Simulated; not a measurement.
**NaHg2: energies, forces and stress near the listed structure**

Aim: see how energy, forces, stress and gap of NaHg2 answer to further strains and shifts, swapped elements, distortions that keep the symmetry. Nothing is relaxed unless a step says so.

Method: DFT PBEsol, scalar-relativistic, plane waves, PAW.

1 further run of the same task is left out (set aside as unsound or not needed).

## Step 1: The starting structure

The structure is hexagonal, space group P6/mmm (No. 191). Conventional cell: a = 5.029 Å, b = 5.029 Å, c = 3.230 Å, α = 90.00°, β = 90.00°, γ = 120.00°. Na (site symmetry 6/mmm) is surrounded by 2 Na at 3.23 Å and 12 Hg at 3.32 Å. Hg (site symmetry -6m2) is surrounded by 5 Hg at 2.90 to 3.23 Å and 6 Na at 3.32 Å.

As a file:

```
CELL_PARAMETERS angstrom
5.02900 0.00000 0.00000
-2.51450 4.35524 0.00000
0.00000 0.00000 3.23040
ATOMIC_POSITIONS crystal
Na 0.00000 0.00000 0.00000
Hg 0.33333 0.66667 0.50000
Hg 0.66667 0.33333 0.50000
```

The structure comes from the Crystallography Open Database.

## Step 2: A distortion of lower symmetry

What differs from the listed cell: strain xx, yy, zz, yz, xz, xy = +5.9, +5.9, -0.1, +0.0, +0.0, +0.0 %; atoms moved by 0.10 Å root mean square, at most 0.13 Å.

File input.yaml:

```yaml
crystal:
  lattice:
    - [5.3242517852, 0.0, 0.0]
    - [-2.6621258926, 4.6109373021, 0.0]
    - [0.0, 0.0, 3.226232784]
  atoms:
    - { symbol: Na, position: [0.0, 0.0, 0.0024137624] }
    - { symbol: Hg, position: [0.3333333333, 0.6666666667, 0.53664855] }
    - { symbol: Hg, position: [0.6666666667, 0.3333333333, 0.4609376875] }
basis:
  ecutwfc: 420
kpoints:
  mp_grid: { grid: [9, 9, 12] }
hamiltonian:
  xc: pbesol
scf:
  occupations: { method: gaussian, width: 0.1 }
output:
  forces: true
  stress: true
  eigenvalues: true
```

Log (excerpt; [...] marks lines left out):

```text
Warning: RAYON_NUM_THREADS=1 ignored (pool sized by the plan → 1); use --threads N
[...]
Pseudopotentials: kind: paw
Pseudopotential: Na, paw, valence charge 9, recommended cutoff 420 eV (normal), Na.paw
Pseudopotential: Hg, paw, valence charge 20, recommended cutoff 420 eV (normal), Hg.paw
Functional definition: PBEsol
[...]
Crystal: 3 atoms, lattice volume = 79.203 Å³
Basis set: ecut = 420 eV, 1553 PW (Γ), exchange–correlation on 72×72×48 points (8 copies of the dense FFT grid, shifted against one another)
Bands: 30, of which v1, the nominal top of the filled ones, is band 25 counted from 1 (24 counted from 0)
Symmetry: 6 space group operations
Space group: P3m1 (ITA 156), of the structure as read, at distance tolerance 4.3e-5 Å
k-points: 119 of 972 (time reversal used)
[...]
SCF iter   1: F=—  HF=-28812.574218 eV  |F-HF|=—  |Δ(HF+E_count)|=         —  Δρ=3.24e-3  dr2=1.01e-2  ethr=1.77e-3  ⟨swp⟩=5.9  Hψ=13530  notcnv=0
[...]
SCF iter   8: F=-28812.571483 eV  HF=-28812.571483 eV  |F-HF|=3.46e-10  |Δ(HF+E_count)|=   7.22e-8  Δρ=3.82e-6  dr2=1.25e-8  ethr=2.04e-10  ⟨swp⟩=8.2  Hψ=13439  notcnv=0
[...]
SCF converged after 8 iterations
Free energy (F): -28812.571483 eV
[...]
E sigma→0 (E₀):  -28812.569353 eV
Entropy (-TS):   -0.004261 eV (-1.420 meV/atom)
Fermi energy:    9.557820 eV
[...]
--- Forces (eV/Å), atoms counted from 1 ---
  atom   1  Na     0.00000000    -0.00000000    -0.00536754
  atom   2  Hg     0.00000000    -0.00000000    -0.06430903
  atom   3  Hg     0.00000000     0.00000000     0.06967628
[...]
--- Stress (GPa, compression-positive) ---
       -3.726606      -0.000000       0.000000
        0.000000      -3.726606      -0.000000
        0.000000      -0.000000      -1.477674
  P = ⅓ Tr σ = -2.9770 GPa (-29.770 kbar)
--- Band table (eV; the first three rows and the last of 119) ---
[...]
```

It took 19 s on 1 thread of an x86-64 CPU, shared host; peak memory 0.57 GiB.

Sizes of the forces (eV/Å): Na1 0.01, Hg2 0.06, Hg3 0.07.

## Step 3: One element swapped, cell strained: Na → Li, first probe

The change: Li takes all sites of Na, and lengths are scaled by 0.947 as a first guess of the size; strain xx, yy, zz, yz, xz, xy = +2.3, +2.3, +2.3, +0.0, +0.0, +0.0 %.

File input.yaml:

```yaml
crystal:
  lattice:
    - [4.8710696704, 0.0, 0.0]
    - [-2.4355348352, 4.2184700782, 0.0]
    - [0.0, 0.0, 3.1289532396]
  atoms:
    - { symbol: Li, position: [0.0, 0.0, 0.0] }
    - { symbol: Hg, position: [0.3333333333, 0.6666666667, 0.5] }
    - { symbol: Hg, position: [0.6666666667, 0.3333333333, 0.5] }
basis:
  ecutwfc: 420
kpoints:
  mp_grid: { grid: [6, 6, 6] }
hamiltonian:
  xc: pbesol
scf:
  occupations: { method: gaussian, width: 0.1 }
output:
  forces: true
  stress: true
  eigenvalues: true
```

Log (excerpt; [...] marks lines left out):

```text
Warning: RAYON_NUM_THREADS=1 ignored (pool sized by the plan → 1); use --threads N
[...]
[... 1 set-up line as earlier in the session ...]
Pseudopotential: Li, paw, valence charge 3, recommended cutoff 420 eV (normal), Li.paw
[... 2 set-up lines as earlier in the session ...]
[...]
Crystal: 3 atoms, lattice volume = 64.295 Å³
Basis set: ecut = 420 eV, 1241 PW (Γ), exchange–correlation on 72×72×48 points (8 copies of the dense FFT grid, shifted against one another)
Bands: 26, of which v1, the nominal top of the filled ones, is band 22 counted from 1 (21 counted from 0)
Symmetry: 24 space group operations
Space group: P6/mmm (ITA 191), of the structure as read, at distance tolerance 4.0e-5 Å
k-points: 28 of 216
[...]
SCF iter   1: F=—  HF=-27539.924424 eV  |F-HF|=—  |Δ(HF+E_count)|=         —  Δρ=3.51e-3  dr2=1.04e-2  ethr=1.77e-3  ⟨swp⟩=5.8  Hψ=2780  notcnv=0
[...]
SCF iter   6: F=-27539.922294 eV  HF=-27539.922294 eV  |F-HF|=1.69e-9  |Δ(HF+E_count)|=   2.16e-8  Δρ=3.60e-6  dr2=1.17e-8  ethr=2.33e-10  ⟨swp⟩=6.1  Hψ=2777  notcnv=0
[...]
SCF converged after 6 iterations
Free energy (F): -27539.922294 eV
[...]
E sigma→0 (E₀):  -27539.920177 eV
Entropy (-TS):   -0.004233 eV (-1.411 meV/atom)
Fermi energy:    11.358922 eV
[...]
--- Forces (eV/Å), atoms counted from 1 ---
  atom   1  Li     0.00000000    -0.00000000     0.00000000
  atom   2  Hg     0.00000000     0.00000000    -0.00000000
  atom   3  Hg     0.00000000    -0.00000000     0.00000000
[...]
--- Stress (GPa, compression-positive) ---
       -1.225357      -0.000000       0.000000
        0.000000      -1.225357       0.000000
        0.000000       0.000000      -3.279558
  P = ⅓ Tr σ = -1.9101 GPa (-19.101 kbar)
--- Band table (eV; the first three rows and the last of 28) ---
[... band rows left out ...]
[...]
```

Run time: 2.1 s. Hardware: 1 thread of an x86-64 CPU, shared host; peak memory 0.4 GiB.

## Step 4: Substitution of an element, cell strained: Na → Li

input.yaml, as its differences from that of step 3:

```diff
@@ -12,3 +12,3 @@
 kpoints:
-  mp_grid: { grid: [6, 6, 6] }
+  mp_grid: { grid: [12, 12, 14] }
 hamiltonian:
```

Log (excerpt; [...] marks lines left out):

```text
Warning: RAYON_NUM_THREADS=1 ignored (pool sized by the plan → 1); use --threads N
[...]
[... 4 set-up lines as earlier in the session ...]
[...]
Crystal: 3 atoms, lattice volume = 64.295 Å³
Basis set: ecut = 420 eV, 1241 PW (Γ), exchange–correlation on 72×72×48 points (8 copies of the dense FFT grid, shifted against one another)
Bands: 26, of which v1, the nominal top of the filled ones, is band 22 counted from 1 (21 counted from 0)
[... 2 set-up lines as earlier in the session ...]
k-points: 152 of 2016
[...]
SCF iter   1: F=—  HF=-27539.880402 eV  |F-HF|=—  |Δ(HF+E_count)|=         —  Δρ=3.29e-3  dr2=7.58e-3  ethr=1.77e-3  ⟨swp⟩=5.8  Hψ=15043  notcnv=0
[...]
SCF iter   7: F=-27539.878978 eV  HF=-27539.878978 eV  |F-HF|=1.36e-8  |Δ(HF+E_count)|=   2.88e-8  Δρ=4.46e-6  dr2=3.09e-8  ethr=2.33e-10  ⟨swp⟩=5.1  Hψ=13058  notcnv=0
[...]
SCF converged after 7 iterations
Free energy (F): -27539.878978 eV
[...]
E sigma→0 (E₀):  -27539.876542 eV
Entropy (-TS):   -0.004872 eV (-1.624 meV/atom)
Fermi energy:    11.370925 eV
[...]
--- Forces (eV/Å), atoms counted from 1 ---
  atom   1  Li    -0.00000000     0.00000000     0.00000000
  atom   2  Hg     0.00000000     0.00000000    -0.00000000
  atom   3  Hg     0.00000000    -0.00000000     0.00000000
[...]
--- Stress (GPa, compression-positive) ---
       -0.820182       0.000000       0.000000
       -0.000000      -0.820182       0.000000
        0.000000       0.000000      -2.644158
  P = ⅓ Tr σ = -1.4282 GPa (-14.282 kbar)
--- Band table (eV; the first three rows and the last of 152) ---
[... band rows left out ...]
[...]
```

Run time: 9.9 s. Hardware: 1 thread of an x86-64 CPU, shared host; peak memory 0.52 GiB.

## Step 5: A distortion that keeps the symmetry

Against the listed cell: strain xx, yy, zz, yz, xz, xy = -0.1, -0.1, +2.9, +0.0, +0.0, +0.0 %.

File input.yaml:

```yaml
crystal:
  lattice:
    - [5.0217574809, 0.0, 0.0]
    - [-2.5108787404, 4.3489695501, 0.0]
    - [0.0, 0.0, 3.322660224]
  atoms:
    - { symbol: Na, position: [0.0, 0.0, 0.0] }
    - { symbol: Hg, position: [0.3333333333, 0.6666666667, 0.5] }
    - { symbol: Hg, position: [0.6666666667, 0.3333333333, 0.5] }
basis:
  ecutwfc: 420
kpoints:
  mp_grid: { grid: [12, 12, 14] }
hamiltonian:
  xc: pbesol
scf:
  occupations: { method: gaussian, width: 0.1 }
output:
  forces: true
  stress: true
  eigenvalues: true
  populations: true
```

Log (excerpt; [...] marks lines left out):

```text
Warning: RAYON_NUM_THREADS=1 ignored (pool sized by the plan → 1); use --threads N
[...]
[... 4 set-up lines as earlier in the session ...]
[...]
Crystal: 3 atoms, lattice volume = 72.565 Å³
Basis set: ecut = 420 eV, 1433 PW (Γ), exchange–correlation on 72×72×48 points (8 copies of the dense FFT grid, shifted against one another)
Bands: 30, of which v1, the nominal top of the filled ones, is band 25 counted from 1 (24 counted from 0)
[... 1 set-up line as earlier in the session ...]
Space group: P6/mmm (ITA 191), of the structure as read, at distance tolerance 4.2e-5 Å
k-points: 152 of 2016
[...]
SCF iter   1: F=—  HF=-28812.677039 eV  |F-HF|=—  |Δ(HF+E_count)|=         —  Δρ=3.56e-3  dr2=1.03e-2  ethr=1.77e-3  ⟨swp⟩=5.8  Hψ=17376  notcnv=0
[...]
SCF iter   8: F=-28812.674358 eV  HF=-28812.674358 eV  |F-HF|=7.35e-10  |Δ(HF+E_count)|=   6.43e-8  Δρ=3.21e-6  dr2=8.53e-9  ethr=2.04e-10  ⟨swp⟩=7.7  Hψ=16962  notcnv=0
[...]
SCF converged after 8 iterations
Free energy (F): -28812.674358 eV
[...]
E sigma→0 (E₀):  -28812.671084 eV
Entropy (-TS):   -0.006549 eV (-2.183 meV/atom)
Fermi energy:    10.752693 eV
[...]
--- Forces (eV/Å), atoms counted from 1 ---
  atom   1  Na     0.00000000     0.00000000    -0.00000000
  atom   2  Hg     0.00000000     0.00000000    -0.00000000
  atom   3  Hg    -0.00000000    -0.00000000     0.00000000
[...]
--- Stress (GPa, compression-positive) ---
       -0.278031      -0.000000       0.000000
       -0.000000      -0.278031       0.000000
        0.000000       0.000000      -1.555253
  P = ⅓ Tr σ = -0.7038 GPa (-7.038 kbar)
--- Band table (eV; the first three rows and the last of 152) ---
[...]
--- Löwdin populations: 3 sites ---
  site symbol       q [e]
     0     Na      8.9420
     1     Hg     19.6395
     2     Hg     19.6395
  spilling = 0.015897 (of n_electrons = 49.000000)
```

It took 16 s on 1 thread of an x86-64 CPU, shared host; peak memory 0.54 GiB.

By site:

| atom | Löwdin electrons |
| --- | --- |
| Na1 | 8.94 |
| Hg2 | 19.64 |
| Hg3 | 19.64 |

The Löwdin counts miss 0.78 of the 49 electrons, which the atomic orbitals do not span, so they are no charges.

## Step 6: Substitution of an element, cell strained: Na → Cs, first probe

The change: Cs takes all sites of Na, and lengths are scaled by 1.109 as a first guess of the size; strain xx, yy, zz, yz, xz, xy = +4.1, +4.1, -4.9, +0.0, +0.0, +0.0 %.

File input.yaml:

```yaml
crystal:
  lattice:
    - [5.8029640005, 0.0, 0.0]
    - [-2.9014820002, 5.0255142417, 0.0]
    - [0.0, 0.0, 3.405180807]
  atoms:
    - { symbol: Cs, position: [0.0, 0.0, 0.0] }
    - { symbol: Hg, position: [0.3333333333, 0.6666666667, 0.5] }
    - { symbol: Hg, position: [0.6666666667, 0.3333333333, 0.5] }
basis:
  ecutwfc: 420
kpoints:
  mp_grid: { grid: [6, 6, 6] }
hamiltonian:
  xc: pbesol
scf:
  occupations: { method: gaussian, width: 0.1 }
output:
  forces: true
  stress: true
  eigenvalues: true
```

Log (excerpt; [...] marks lines left out):

```text
Warning: RAYON_NUM_THREADS=1 ignored (pool sized by the plan → 1); use --threads N
[...]
[... 1 set-up line as earlier in the session ...]
Pseudopotential: Cs, paw, valence charge 9, recommended cutoff 420 eV (normal), Cs.paw
[... 2 set-up lines as earlier in the session ...]
[...]
Crystal: 3 atoms, lattice volume = 99.305 Å³
Basis set: ecut = 420 eV, 1943 PW (Γ), exchange–correlation on 80×80×48 points (8 copies of the dense FFT grid, shifted against one another)
Bands: 30, of which v1, the nominal top of the filled ones, is band 25 counted from 1 (24 counted from 0)
[... 1 set-up line as earlier in the session ...]
Space group: P6/mmm (ITA 191), of the structure as read, at distance tolerance 4.6e-5 Å
k-points: 28 of 216
[...]
SCF iter   1: F=—  HF=-32922.325143 eV  |F-HF|=—  |Δ(HF+E_count)|=         —  Δρ=2.50e-3  dr2=1.01e-2  ethr=1.77e-3  ⟨swp⟩=6.5  Hψ=3455  notcnv=0
[...]
SCF iter   8: F=-32922.323620 eV  HF=-32922.323620 eV  |F-HF|=1.33e-9  |Δ(HF+E_count)|=   3.23e-8  Δρ=2.49e-6  dr2=7.03e-9  ethr=2.04e-10  ⟨swp⟩=7.8  Hψ=3500  notcnv=0
[...]
SCF converged after 8 iterations
Free energy (F): -32922.323620 eV
[...]
E sigma→0 (E₀):  -32922.318096 eV
Entropy (-TS):   -0.011047 eV (-3.682 meV/atom)
Fermi energy:    10.383861 eV
[...]
--- Forces (eV/Å), atoms counted from 1 ---
  atom   1  Cs    -0.00000000    -0.00000000     0.00000000
  atom   2  Hg     0.00000000     0.00000000     0.00000000
  atom   3  Hg    -0.00000000     0.00000000     0.00000000
[...]
--- Stress (GPa, compression-positive) ---
       -0.420442      -0.000000       0.000000
       -0.000000      -0.420442       0.000000
        0.000000       0.000000       1.498780
  P = ⅓ Tr σ = 0.2193 GPa (2.193 kbar)
--- Band table (eV; the first three rows and the last of 28) ---
[...]
```

Run time: 4.4 s. Hardware: 1 thread of an x86-64 CPU, shared host; peak memory 0.44 GiB.

## Step 7: Substitution of an element, cell strained: Na → Cs

input.yaml, as its differences from that of step 6:

```diff
@@ -12,3 +12,3 @@
 kpoints:
-  mp_grid: { grid: [6, 6, 6] }
+  mp_grid: { grid: [9, 9, 12] }
 hamiltonian:
```

Log (excerpt; [...] marks lines left out):

```text
Warning: RAYON_NUM_THREADS=1 ignored (pool sized by the plan → 1); use --threads N
[...]
[... 4 set-up lines as earlier in the session ...]
[...]
Crystal: 3 atoms, lattice volume = 99.305 Å³
Basis set: ecut = 420 eV, 1943 PW (Γ), exchange–correlation on 80×80×48 points (8 copies of the dense FFT grid, shifted against one another)
Bands: 30, of which v1, the nominal top of the filled ones, is band 25 counted from 1 (24 counted from 0)
[... 2 set-up lines as earlier in the session ...]
k-points: 84 of 972
[...]
SCF iter   1: F=—  HF=-32922.305873 eV  |F-HF|=—  |Δ(HF+E_count)|=         —  Δρ=2.41e-3  dr2=9.51e-3  ethr=1.77e-3  ⟨swp⟩=6.5  Hψ=10479  notcnv=0
[...]
SCF iter   8: F=-32922.304530 eV  HF=-32922.304530 eV  |F-HF|=1.14e-9  |Δ(HF+E_count)|=   3.24e-8  Δρ=2.50e-6  dr2=7.29e-9  ethr=2.04e-10  ⟨swp⟩=7.8  Hψ=10613  notcnv=0
[...]
SCF converged after 8 iterations
Free energy (F): -32922.304530 eV
[...]
E sigma→0 (E₀):  -32922.298281 eV
Entropy (-TS):   -0.012499 eV (-4.166 meV/atom)
Fermi energy:    10.393177 eV
[...]
--- Forces (eV/Å), atoms counted from 1 ---
  atom   1  Cs     0.00000000     0.00000000     0.00000000
  atom   2  Hg     0.00000000    -0.00000000     0.00000000
  atom   3  Hg    -0.00000000     0.00000000     0.00000000
[...]
--- Stress (GPa, compression-positive) ---
       -0.527374      -0.000000       0.000000
       -0.000000      -0.527374       0.000000
        0.000000       0.000000       1.779854
  P = ⅓ Tr σ = 0.2417 GPa (2.417 kbar)
--- Band table (eV; the first three rows and the last of 84) ---
[...]
```

It took 12 s on 1 thread of an x86-64 CPU, shared host; peak memory 0.51 GiB.

## Step 8: A change within the space group

Against the listed cell: strain xx, yy, zz, yz, xz, xy = +3.9, +3.9, -5.1, +0.0, +0.0, +0.0 %.

File input.yaml:

```yaml
crystal:
  lattice:
    - [5.2240238303, 0.0, 0.0]
    - [-2.6120119152, 4.5241373471, 0.0]
    - [0.0, 0.0, 3.064938912]
  atoms:
    - { symbol: Na, position: [0.0, 0.0, 0.0] }
    - { symbol: Hg, position: [0.3333333333, 0.6666666667, 0.5] }
    - { symbol: Hg, position: [0.6666666667, 0.3333333333, 0.5] }
basis:
  ecutwfc: 420
kpoints:
  mp_grid: { grid: [12, 12, 14] }
hamiltonian:
  xc: pbesol
scf:
  occupations: { method: gaussian, width: 0.1 }
output:
  forces: true
  stress: true
  eigenvalues: true
```

Log (excerpt; [...] marks lines left out):

```text
Warning: RAYON_NUM_THREADS=1 ignored (pool sized by the plan → 1); use --threads N
[...]
[... 4 set-up lines as earlier in the session ...]
[...]
Crystal: 3 atoms, lattice volume = 72.437 Å³
Basis set: ecut = 420 eV, 1409 PW (Γ), exchange–correlation on 72×72×48 points (8 copies of the dense FFT grid, shifted against one another)
Bands: 30, of which v1, the nominal top of the filled ones, is band 25 counted from 1 (24 counted from 0)
[... 2 set-up lines as earlier in the session ...]
k-points: 152 of 2016
[...]
SCF iter   1: F=—  HF=-28812.654323 eV  |F-HF|=—  |Δ(HF+E_count)|=         —  Δρ=3.57e-3  dr2=1.03e-2  ethr=1.77e-3  ⟨swp⟩=5.9  Hψ=17374  notcnv=0
[...]
SCF iter   8: F=-28812.651415 eV  HF=-28812.651415 eV  |F-HF|=1.13e-9  |Δ(HF+E_count)|=   6.65e-8  Δρ=3.58e-6  dr2=9.83e-9  ethr=2.04e-10  ⟨swp⟩=8.0  Hψ=17147  notcnv=0
[...]
SCF converged after 8 iterations
Free energy (F): -28812.651415 eV
[...]
E sigma→0 (E₀):  -28812.649747 eV
Entropy (-TS):   -0.003337 eV (-1.112 meV/atom)
Fermi energy:    10.841259 eV
[...]
--- Forces (eV/Å), atoms counted from 1 ---
  atom   1  Na    -0.00000000    -0.00000000     0.00000000
  atom   2  Hg     0.00000000    -0.00000000     0.00000000
  atom   3  Hg     0.00000000     0.00000000     0.00000000
[...]
--- Stress (GPa, compression-positive) ---
       -2.446616      -0.000000       0.000000
       -0.000000      -2.446616       0.000000
        0.000000       0.000000       0.941212
  P = ⅓ Tr σ = -1.3173 GPa (-13.173 kbar)
--- Band table (eV; the first three rows and the last of 152) ---
[...]
```

Run time: 14 s. Hardware: 1 thread of an x86-64 CPU, shared host; peak memory 0.56 GiB.

## Step 9: All points side by side

| step | case | energy (meV/atom) | pressure (GPa) | largest force (eV/Å) | gap on the mesh (eV) |
| --- | --- | --- | --- | --- | --- |
| 2 | a distortion of lower symmetry | +0.0 | -3.0 | 0.07 | 0.00 |
| 4 | substitution of an element, cell strained: Na → Li | n/a | -1.4 | 0.00 | 0.00 |
| 5 | a distortion that keeps the symmetry | -33.9* | -0.7 | 0.00 | 0.00 |
| 7 | substitution of an element, cell strained: Na → Cs | n/a | 0.2 | 0.00 | 0.00 |
| 8 | a change within the space group | -26.8* | -1.3 | 0.00 | 0.00 |

Energies are counted from step 2, with the smearing taken to zero; a star marks another k mesh, which can shift energies by itself, so starred rows don't rank against the others. Other atoms or functionals have another zero of energy (n/a). A gap of 0.00 means none on the mesh at this level.

Among the distorted cells of the listed formula and level the largest force, 0.07 eV/Å, acts on Hg3 in step 2. The distorted cells of the listed formula and level show no gap on the mesh. Spin-orbit coupling is left out for Hg.
